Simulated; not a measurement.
**C3H9GeN: Born-Oppenheimer dynamics**

Aim: follow C3H9GeN for 50 steps at constant energy (1000 K) and see how far bonds stretch and how energy moves between motion and potential.

Program: an electronic-structure code, Gaussian basis. Level of theory: BLYP/6-31G*. These are calculated values, not measurements.

### 1 The geometry

An earlier PBE0-D4 in a triple-zeta def2 set relaxation fixed the geometry.

SMILES `C[CH](C)[Ge][NH2]`, 14 atoms, charge 0, spin multiplicity 1.

Atoms are counted from 1 here; the program's logs count them from 0.

Bond lengths: C1–C2 1.522 Å, C1–H6 1.097 Å, C1–H7 1.094 Å, C1–H8 1.094 Å, C2–C3 1.523 Å, C2–Ge4 2.025 Å, C2–H9 1.097 Å, C3–H10 1.094 Å, C3–H11 1.095 Å, C3–H12 1.097 Å, Ge4–N5 1.819 Å, N5–H13 1.009 Å, N5–H14 1.007 Å. Angles: C2–C1–H6 111.2°, C2–C1–H7 112.3°, C2–C1–H8 111.7°, H6–C1–H7 107.2°, H6–C1–H8 107.0°, H7–C1–H8 107.1°, C1–C2–C3 111.9°, C1–C2–Ge4 112.5°, C1–C2–H9 108.3°, C3–C2–Ge4 111.0°, C3–C2–H9 108.3°, Ge4–C2–H9 104.4°, C2–C3–H10 111.6°, C2–C3–H11 112.3°, C2–C3–H12 111.2°, H10–C3–H11 107.1°, H10–C3–H12 107.1°, H11–C3–H12 107.2° and more.

Geometry (Å):

```
C    -1.1466    0.0534    0.9559
C     0.2783    0.4917    0.6484
C     1.2283   -0.6949    0.5477
Ge    0.3910    1.6558   -1.0047
N    -0.2789    0.4327   -2.1719
H    -1.1940   -0.5125    1.8940
H    -1.8301    0.9021    1.0542
H    -1.5490   -0.5949    0.1713
H     0.6232    1.1404    1.4625
H     0.9355   -1.3774   -0.2563
H     2.2595   -0.3865    0.3488
H     1.2379   -1.2763    1.4774
H    -0.5870   -0.5014   -1.9459
H    -0.3810    0.6386   -3.1523
```

### 2 The run

The input, in.yaml:

```yaml
crystal:
  periodic: [false, false, false]
  atoms:
    - {symbol: C, position_ang: [-1.146590, 0.053394, 0.955860]}
    - {symbol: C, position_ang: [0.278349, 0.491727, 0.648393]}
    - {symbol: C, position_ang: [1.228306, -0.694929, 0.547656]}
    - {symbol: Ge, position_ang: [0.391047, 1.655794, -1.004721]}
    - {symbol: N, position_ang: [-0.278854, 0.432747, -2.171922]}
    - {symbol: H, position_ang: [-1.194047, -0.512542, 1.894013]}
    - {symbol: H, position_ang: [-1.830134, 0.902116, 1.054218]}
    - {symbol: H, position_ang: [-1.548992, -0.594933, 0.171286]}
    - {symbol: H, position_ang: [0.623191, 1.140412, 1.462498]}
    - {symbol: H, position_ang: [0.935518, -1.377379, -0.256310]}
    - {symbol: H, position_ang: [2.259519, -0.386549, 0.348763]}
    - {symbol: H, position_ang: [1.237878, -1.276305, 1.477387]}
    - {symbol: H, position_ang: [-0.587023, -0.501405, -1.945930]}
    - {symbol: H, position_ang: [-0.380967, 0.638553, -3.152292]}
basis:
  gaussian: {orbitals: "6-31G*"}
hamiltonian: {xc: {name: BLYP}}
md: {timestep: 0.5 fs, n_steps: 50, ensemble: nve, temperature: 1000, initial_velocities: maxwell_boltzmann, seed: 547}
```

Launch:

```sh
dft run in.yaml --threads 4 --pin off --events-out ev --progress --plain --max-ram 11315MiB
```

The program printed:

```text
Functional definition: BLYP
  name "BLYP"
  cite "Becke, Phys. Rev. A 38, 3098 (1988) doi:10.1103/PhysRevA.38.3098"
  cite "Lee, Yang & Parr, Phys. Rev. B 37, 785 (1988) doi:10.1103/PhysRevB.37.785"
  parameter beta = 0.0042
  parameter a = 0.04918
  parameter b = 0.132
  parameter c = 0.2533
  parameter d = 0.349
  exchange = b88_x(beta = beta)
  correlation = lyp_c(a = a, b = b, c = c, d = d)
1440 factors; their error is unknown
mean field evaluation 1: about -61237.0102 eV, gradient 9.6e1 eV
mean field evaluation 2: about -61155.9044 eV, gradient 1.8e2 eV
mean field evaluation 4: about -61256.1479 eV, gradient 2.3e1 eV
mean field evaluation 8: about -61257.4052 eV, gradient 1.5e-1 eV
mean field evaluation 16: about -61257.3358 eV, gradient 3.6e-3 eV
mean field -61257.33576712 eV, -2251.1655677281 hartree, gradient 4.2e-5 eV, S^2 0.000000; 0 other end points of the search recorded, 0 dependent functions left out
the calculation of the forces begins
reference -61257.33608712 eV, -2251.1655794878 hartree; 33, 33 occupied and 80, 80 virtual orbitals, 1440 factors
md step     0: t =     0.00 fs  T =  1000.0 K  F+E_penalty+E_count = -61257.33576712 eV  E_kin = 1.551120 eV  conserved = -61255.78464713 eV  (31 SCF iters)
these checks for a lower state are left out or cut short: starts, cluster_reference, orbital_swaps, neighbouring_geometries, increment
1440 factors; their error is unknown
mean field -61257.30923474 eV, -2251.1645926810 hartree, gradient 1.4e-5 eV, S^2 0.000000; 0 other end points of the search recorded, 0 dependent functions left out
the calculation of the forces begins
reference -61257.30955447 eV, -2251.1646044311 hartree; 33, 33 occupied and 80, 80 virtual orbitals, 1440 factors
md step     1: t =     0.50 fs  T =   983.7 K  F+E_penalty+E_count = -61257.30923474 eV  E_kin = 1.525811 eV  conserved = -61255.78342378 eV  (32 SCF iters)
these checks for a lower state are left out or cut short: starts, cluster_reference, orbital_swaps, neighbouring_geometries, increment
1440 factors; their error is unknown
mean field evaluation 32: about -61257.2113 eV, gradient 1.9e-4 eV
mean field -61257.21125874 eV, -2251.1609921296 hartree, gradient 1.3e-5 eV, S^2 0.000000; 0 other end points of the search recorded, 0 dependent functions left out
the calculation of the forces begins
reference -61257.21157830 eV, -2251.1610038734 hartree; 33, 33 occupied and 80, 80 virtual orbitals, 1440 factors
md step     2: t =     1.00 fs  T =   922.0 K  F+E_penalty+E_count = -61257.21125874 eV  E_kin = 1.430185 eV  conserved = -61255.78107335 eV  (33 SCF iters)
[... from here on, the SCF cycles and remarks between the steps are left out ...]
md step     3: t =     1.50 fs  T =   836.8 K  F+E_penalty+E_count = -61257.07665814 eV  E_kin = 1.297945 eV  conserved = -61255.77871361 eV  (33 SCF iters)
md step     4: t =     2.00 fs  T =   750.7 K  F+E_penalty+E_count = -61256.94151533 eV  E_kin = 1.164395 eV  conserved = -61255.77711989 eV  (33 SCF iters)
md step     5: t =     2.50 fs  T =   679.7 K  F+E_penalty+E_count = -61256.83085485 eV  E_kin = 1.054337 eV  conserved = -61255.77651752 eV  (33 SCF iters)
md step     6: t =     3.00 fs  T =   630.5 K  F+E_penalty+E_count = -61256.75464434 eV  E_kin = 0.977991 eV  conserved = -61255.77665322 eV  (33 SCF iters)
md step     7: t =     3.50 fs  T =   602.1 K  F+E_penalty+E_count = -61256.71110970 eV  E_kin = 0.933981 eV  conserved = -61255.77712872 eV  (33 SCF iters)
md step     8: t =     4.00 fs  T =   589.8 K  F+E_penalty+E_count = -61256.69258000 eV  E_kin = 0.914868 eV  conserved = -61255.77771217 eV  (33 SCF iters)
md step     9: t =     4.50 fs  T =   587.2 K  F+E_penalty+E_count = -61256.68927968 eV  E_kin = 0.910883 eV  conserved = -61255.77839693 eV  (33 SCF iters)
md step    10: t =     5.00 fs  T =   587.2 K  F+E_penalty+E_count = -61256.68999862 eV  E_kin = 0.910760 eV  conserved = -61255.77923873 eV  (33 SCF iters)
md step    11: t =     5.50 fs  T =   581.4 K  F+E_penalty+E_count = -61256.68195175 eV  E_kin = 0.901854 eV  conserved = -61255.78009786 eV  (32 SCF iters)
md step    12: t =     6.00 fs  T =   562.9 K  F+E_penalty+E_count = -61256.65353752 eV  E_kin = 0.873084 eV  conserved = -61255.78045347 eV  (33 SCF iters)
md step    13: t =     6.50 fs  T =   530.4 K  F+E_penalty+E_count = -61256.60232248 eV  E_kin = 0.822739 eV  conserved = -61255.77958340 eV  (33 SCF iters)
md step    14: t =     7.00 fs  T =   494.8 K  F+E_penalty+E_count = -61256.54483894 eV  E_kin = 0.767450 eV  conserved = -61255.77738865 eV  (33 SCF iters)
md step    15: t =     7.50 fs  T =   477.6 K  F+E_penalty+E_count = -61256.51611770 eV  E_kin = 0.740867 eV  conserved = -61255.77525116 eV  (33 SCF iters)
md step    16: t =     8.00 fs  T =   498.5 K  F+E_penalty+E_count = -61256.54841713 eV  E_kin = 0.773227 eV  conserved = -61255.77519050 eV  (33 SCF iters)
md step    17: t =     8.50 fs  T =   557.8 K  F+E_penalty+E_count = -61256.64263813 eV  E_kin = 0.865141 eV  conserved = -61255.77749719 eV  (33 SCF iters)
md step    18: t =     9.00 fs  T =   634.4 K  F+E_penalty+E_count = -61256.76435736 eV  E_kin = 0.984036 eV  conserved = -61255.78032147 eV  (33 SCF iters)
md step    19: t =     9.50 fs  T =   701.5 K  F+E_penalty+E_count = -61256.86993510 eV  E_kin = 1.088072 eV  conserved = -61255.78186346 eV  (33 SCF iters)
md step    20: t =    10.00 fs  T =   742.5 K  F+E_penalty+E_count = -61256.93346211 eV  E_kin = 1.151694 eV  conserved = -61255.78176803 eV  (33 SCF iters)
md step    21: t =    10.50 fs  T =   756.2 K  F+E_penalty+E_count = -61256.95369740 eV  E_kin = 1.173006 eV  conserved = -61255.78069189 eV  (32 SCF iters)
md step    22: t =    11.00 fs  T =   751.5 K  F+E_penalty+E_count = -61256.94519381 eV  E_kin = 1.165692 eV  conserved = -61255.77950146 eV  (33 SCF iters)
md step    23: t =    11.50 fs  T =   739.1 K  F+E_penalty+E_count = -61256.92524610 eV  E_kin = 1.146462 eV  conserved = -61255.77878439 eV  (33 SCF iters)
md step    24: t =    12.00 fs  T =   726.0 K  F+E_penalty+E_count = -61256.90467641 eV  E_kin = 1.126048 eV  conserved = -61255.77862805 eV  (33 SCF iters)
md step    25: t =    12.50 fs  T =   713.8 K  F+E_penalty+E_count = -61256.88600655 eV  E_kin = 1.107256 eV  conserved = -61255.77875080 eV  (33 SCF iters)
md step    26: t =    13.00 fs  T =   701.7 K  F+E_penalty+E_count = -61256.86722148 eV  E_kin = 1.088345 eV  conserved = -61255.77887658 eV  (33 SCF iters)
md step    27: t =    13.50 fs  T =   687.8 K  F+E_penalty+E_count = -61256.84583170 eV  E_kin = 1.066869 eV  conserved = -61255.77896303 eV  (33 SCF iters)
md step    28: t =    14.00 fs  T =   670.9 K  F+E_penalty+E_count = -61256.81979414 eV  E_kin = 1.040657 eV  conserved = -61255.77913716 eV  (33 SCF iters)
md step    29: t =    14.50 fs  T =   648.9 K  F+E_penalty+E_count = -61256.78600940 eV  E_kin = 1.006508 eV  conserved = -61255.77950184 eV  (33 SCF iters)
md step    30: t =    15.00 fs  T =   618.4 K  F+E_penalty+E_count = -61256.73917338 eV  E_kin = 0.959206 eV  conserved = -61255.77996690 eV  (33 SCF iters)
md step    31: t =    15.50 fs  T =   575.9 K  F+E_penalty+E_count = -61256.67351883 eV  E_kin = 0.893365 eV  conserved = -61255.78015375 eV  (33 SCF iters)
md step    32: t =    16.00 fs  T =   521.7 K  F+E_penalty+E_count = -61256.58870791 eV  E_kin = 0.809219 eV  conserved = -61255.77948853 eV  (33 SCF iters)
md step    33: t =    16.50 fs  T =   464.3 K  F+E_penalty+E_count = -61256.49787413 eV  E_kin = 0.720137 eV  conserved = -61255.77773734 eV  (33 SCF iters)
md step    34: t =    17.00 fs  T =   421.5 K  F+E_penalty+E_count = -61256.42961193 eV  E_kin = 0.653837 eV  conserved = -61255.77577503 eV  (33 SCF iters)
md step    35: t =    17.50 fs  T =   411.6 K  F+E_penalty+E_count = -61256.41386126 eV  E_kin = 0.638513 eV  conserved = -61255.77534868 eV  (33 SCF iters)
md step    36: t =    18.00 fs  T =   438.1 K  F+E_penalty+E_count = -61256.45677655 eV  E_kin = 0.679552 eV  conserved = -61255.77722416 eV  (33 SCF iters)
md step    37: t =    18.50 fs  T =   483.8 K  F+E_penalty+E_count = -61256.53041759 eV  E_kin = 0.750385 eV  conserved = -61255.78003265 eV  (33 SCF iters)
md step    38: t =    19.00 fs  T =   522.7 K  F+E_penalty+E_count = -61256.59240686 eV  E_kin = 0.810695 eV  conserved = -61255.78171160 eV  (33 SCF iters)
md step    39: t =    19.50 fs  T =   538.2 K  F+E_penalty+E_count = -61256.61615765 eV  E_kin = 0.834777 eV  conserved = -61255.78138038 eV  (33 SCF iters)
md step    40: t =    20.00 fs  T =   532.1 K  F+E_penalty+E_count = -61256.60493732 eV  E_kin = 0.825331 eV  conserved = -61255.77960622 eV  (33 SCF iters)
md step    41: t =    20.50 fs  T =   520.0 K  F+E_penalty+E_count = -61256.58423864 eV  E_kin = 0.806569 eV  conserved = -61255.77766984 eV  (33 SCF iters)
md step    42: t =    21.00 fs  T =   519.6 K  F+E_penalty+E_count = -61256.58270554 eV  E_kin = 0.806006 eV  conserved = -61255.77670001 eV  (33 SCF iters)
md step    43: t =    21.50 fs  T =   540.2 K  F+E_penalty+E_count = -61256.61497758 eV  E_kin = 0.837960 eV  conserved = -61255.77701791 eV  (33 SCF iters)
md step    44: t =    22.00 fs  T =   579.1 K  F+E_penalty+E_count = -61256.67637323 eV  E_kin = 0.898267 eV  conserved = -61255.77810671 eV  (33 SCF iters)
md step    45: t =    22.50 fs  T =   625.9 K  F+E_penalty+E_count = -61256.74999735 eV  E_kin = 0.970780 eV  conserved = -61255.77921777 eV  (33 SCF iters)
md step    46: t =    23.00 fs  T =   669.1 K  F+E_penalty+E_count = -61256.81780565 eV  E_kin = 1.037862 eV  conserved = -61255.77994351 eV  (33 SCF iters)
md step    47: t =    23.50 fs  T =   700.7 K  F+E_penalty+E_count = -61256.86718152 eV  E_kin = 1.086867 eV  conserved = -61255.78031432 eV  (33 SCF iters)
md step    48: t =    24.00 fs  T =   716.0 K  F+E_penalty+E_count = -61256.89113454 eV  E_kin = 1.110571 eV  conserved = -61255.78056356 eV  (33 SCF iters)
md step    49: t =    24.50 fs  T =   712.1 K  F+E_penalty+E_count = -61256.88533582 eV  E_kin = 1.104504 eV  conserved = -61255.78083147 eV  (33 SCF iters)
these checks for a lower state are left out or cut short: starts, cluster_reference, orbital_swaps, neighbouring_geometries, increment
1440 factors; their error is unknown
mean field evaluation 416: about -61256.8464 eV, gradient 2.2e-4 eV
mean field -61256.84638694 eV, -2251.1475833382 hartree, gradient 1.9e-5 eV, S^2 0.000000; 0 other end points of the search recorded, 0 dependent functions left out
the calculation of the forces begins
reference -61256.84670959 eV, -2251.1475951955 hartree; 33, 33 occupied and 80, 80 virtual orbitals, 1440 factors
1440 factors; their error is unknown
mean field -61256.84638694 eV, -2251.1475833382 hartree, gradient 1.8e-5 eV, S^2 0.000000; 1 other end points of the search recorded, 0 dependent functions left out
the calculation of the forces begins
reference -61256.84670959 eV, -2251.1475951955 hartree; 33, 33 occupied and 80, 80 virtual orbitals, 1440 factors
md step    50: t =    25.00 fs  T =   686.9 K  F+E_penalty+E_count = -61256.84638694 eV  E_kin = 1.065429 eV  conserved = -61255.78095774 eV  (53 SCF iters)
Total energy: -61256.84670959 eV, -2251.1475951955 hartree
Atom 0 at    -1.241801    -0.103300     0.947386 Å, force     0.265288     0.866136     1.199615 eV/Å
Atom 1 at     0.219702     0.337701     0.662446 Å, force     1.054123     1.720129     0.152680 eV/Å
Atom 2 at     1.357964    -0.736087     0.769874 Å, force    -1.115218     0.093907    -0.211713 eV/Å
Atom 3 at     0.453877     1.709214    -1.055409 Å, force    -0.907771    -1.691517    -0.014477 eV/Å
Atom 4 at    -0.525339     0.483622    -2.177248 Å, force    -0.326605    -0.988773     1.249664 eV/Å
Atom 5 at    -1.390070    -0.316834     2.074712 Å, force     0.120970     0.071066    -1.325732 eV/Å
Atom 6 at    -2.012675     0.672456     0.658438 Å, force     0.613629    -0.537787     0.197273 eV/Å
Atom 7 at    -1.437126    -1.003541     0.391296 Å, force    -0.515448    -0.837738    -0.349825 eV/Å
Atom 8 at     0.527468     1.090132     1.443041 Å, force    -0.442655    -0.323652    -0.184894 eV/Å
Atom 9 at     1.485073    -1.380243    -0.095327 Å, force    -0.290969    -0.289032    -0.782317 eV/Å
Atom 10 at     2.332927    -0.235711     0.859441 Å, force     0.050137    -0.117743     0.639246 eV/Å
Atom 11 at     1.076090    -1.441133     1.577522 Å, force     0.661211     0.221062     0.367955 eV/Å
Atom 12 at    -0.915454    -0.449218    -1.774140 Å, force     0.692327     1.943530    -0.944575 eV/Å
Atom 13 at    -0.964942     0.732891    -3.069463 Å, force     0.140980    -0.129590     0.007101 eV/Å
Dipole moment:    -0.204615    -0.160573    -0.087215 e Å
```

Wall time 76 s (4 threads of Arm Neoverse V2, shared host).

### 3 Frames and traces

Every 4 steps, with energies from the start:

```
time (fs)  T (K)  potential (meV)  conserved (meV)  C2–Ge4 (Å)
      0.0   1000              0.0             0.00       2.025
      2.0    751            394.3             7.53       2.018
      4.0    590            643.2             6.93       2.014
      6.0    563            682.2             4.19       2.014
      8.0    498            787.3             9.46       2.020
     10.0    742            402.3             2.88       2.031
     12.0    726            431.1             6.02       2.046
     14.0    671            516.0             5.51       2.066
     16.0    522            747.1             5.16       2.090
     18.0    438            879.0             7.42       2.118
     20.0    532            730.8             5.04       2.147
     22.0    579            659.4             6.54       2.175
     24.0    716            444.6             4.08       2.200
```

Positions (Å) and forces (eV/Å) at 25.0 fs:

```xyz
14

C    -1.242   -0.103    0.947    0.265    0.866    1.200
C     0.220    0.338    0.662    1.054    1.720    0.153
C     1.358   -0.736    0.770   -1.115    0.094   -0.212
Ge    0.454    1.709   -1.055   -0.908   -1.692   -0.014
N    -0.525    0.484   -2.177   -0.327   -0.989    1.250
H    -1.390   -0.317    2.075    0.121    0.071   -1.326
H    -2.013    0.672    0.658    0.614   -0.538    0.197
H    -1.437   -1.004    0.391   -0.515   -0.838   -0.350
H     0.527    1.090    1.443   -0.443   -0.324   -0.185
H     1.485   -1.380   -0.095   -0.291   -0.289   -0.782
H     2.333   -0.236    0.859    0.050   -0.118    0.639
H     1.076   -1.441    1.578    0.661    0.221    0.368
H    -0.915   -0.449   -1.774    0.692    1.944   -0.945
H    -0.965    0.733   -3.069    0.141   -0.130    0.007
```

### 4 Outcome

| quantity | value |
| --- | --- |
| length | 50 steps of 0.5 fs |
| temperature, first and last frame | 1000, 687 K |
| temperature, second half | mean 585 K, from 412 to 716 K |
| swing of the potential | 922 meV |
| largest change of the conserved energy | 9.46 meV |
| range of C2–Ge4 | 2.013 to 2.211 Å |

The temperature starts at 1000 K and ranges from 412 to 1000 K; in so small a system it swings widely. The conserved energy moves by 9.46 meV, 1.0 % of the potential's swing, so the step is short enough for this stretch. C2–Ge4 swings most, by 0.20 Å; no bond breaks. A run of 25 fs gives no averages.
